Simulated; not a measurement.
**CsSO3: convergence with k mesh**

The system is CsSO3.

```
Cs S O
1.0
     3.14772    1.81734    3.48904
    -3.14772    1.81734    3.48904
     0.00000   -3.63467    3.48904
Cs S O
1 1 3
Direct
  0.99637 0.99637 0.99637
  0.44234 0.44234 0.44234
  0.53633 0.13943 0.53633
  0.13943 0.53633 0.53633
  0.53633 0.53633 0.13943
```

The cell comes from a database or a generator and needn't be the stable form of this composition.

- Program: an electronic-structure code
- Task: convergence study
- Functional: PBEsol
- Potentials or basis: JTH PAW
- Cutoff: 1380 eV (not typed: the program's choice for these potentials)
- k mesh: 2 × 2 × 2
- Occupations: fermi-dirac, width 0.05 eV
- Spin: no spin polarisation

These are the settings of the first run; the series varies k mesh, with any setting tied to it.

Hardware: 2 threads of Arm Neoverse V2 (shared host).

The values tried are 2 × 2 × 2, 3 × 3 × 3, 4 × 4 × 4, 5 × 5 × 5, 6 × 6 × 6, 8 × 8 × 8, 9 × 9 × 9, loosest first. From which on does the pressure stay within 0.1 GPa of the tightest run that finished?

From 3 × 3 × 3 on.

```tsv
k mesh	energy less the tightest run, at zero smearing (meV/atom)	pressure (GPa)	largest force (eV/Å)	SCF cycles	CPU time (s)	peak memory (GiB)
2 × 2 × 2	-9.97	-1.65	0.225	10	6.1	0.81
3 × 3 × 3	1.61	-1.46	0.215	12	12	0.81
4 × 4 × 4	0.04	-1.49	0.212	12	21	0.86
5 × 5 × 5	0.01	-1.49	0.212	12	36	0.92
6 × 6 × 6	-0.02	-1.49	0.212	12	57	1.1
8 × 8 × 8	0.00	-1.49	0.212	12	110	1.4
9 × 9 × 9	0.00	-1.49	0.212	12	150	1.6
```

Against the tightest run, the energy stays within 1 meV/atom from 4 × 4 × 4 on; the largest force stays within 0.005 eV/Å from 3 × 3 × 3 on. Meshes of other sizes hit other points, so gaps and Fermi surfaces needn't settle smoothly. The tightest run that finished is the yardstick and may itself not be fully converged.

Caveat, for the tightest run too: an odd number of electrons without spin polarisation forces a metal; a magnetic or distorted state may lie lower. The run has no spin-orbit coupling, so splittings on Cs are missing.
